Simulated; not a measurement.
LiMg3, space group Fm-3m, an SCF with error handling

Computed with the program's Python interface.

`robust.py`
```python
# -*- coding: utf-8 -*-
"""Stop the SCF of LiMg3 from a callback once the residual is small."""

import dft as az

structure = (
    az.Lattice.fcc(6.96737067)
    .space_group(225)
    .atom("Li", (0.5, 0.0, 0.0))
    .atom("Mg", (0.0, 0.0, 0.0))
    .atom("Mg", (0.25, 0.75, 0.75))
    .primitive()
)

base = structure.calculation()
base = base.occupations("Methfessel-Paxton")
base = base.functional(az.Functional.R2SCAN).kpoints(6, center="gamma")

token = az.CancelToken()


def watch(event):
    if event["event"] == "scf_iter":
        row = event["data"]
        print(f"iteration {row['iter']:2d}  Harris-Foulkes {row['harris_foulkes_ev']:.5f} eV  residual {row['dr2_ev']:.2e} eV")
        if row["dr2_ev"] < 1e-2:
            token.cancel()


try:
    base.session().plan().execute(on_event=watch, cancel=token)
    print("finished before the stop was seen")
except az.CancelledError:
    print("stopped by the token")
```

Running `python robust.py` prints:
```text
DeckWarning: basis.ecutwfc = 500 eV, auto-derived from the records' recommended cutoffs: set by Li (their level for a meta-GGA)
iteration  1  Harris-Foulkes -5984.44354 eV  residual 1.29e-02 eV
iteration  2  Harris-Foulkes -5984.46241 eV  residual 2.51e-03 eV
stopped by the token
```
(Warnings from the package without file and line.)

Reading the output:
- Total energies depend on the potentials; only differences at equal settings carry meaning. A total without «per atom» is that of the cell as typed.
- The structure comes from a database of computed cells and needn't be a stable or known phase.
- Timing: 2.2 s on 1 thread of Arm Neoverse V1, with other jobs on the host, peak memory 0.47 GiB.

(A comment or docstring line of the script was reworded after the run, the code is as it ran; lines on the test bed's own set-up are left out of the output.)
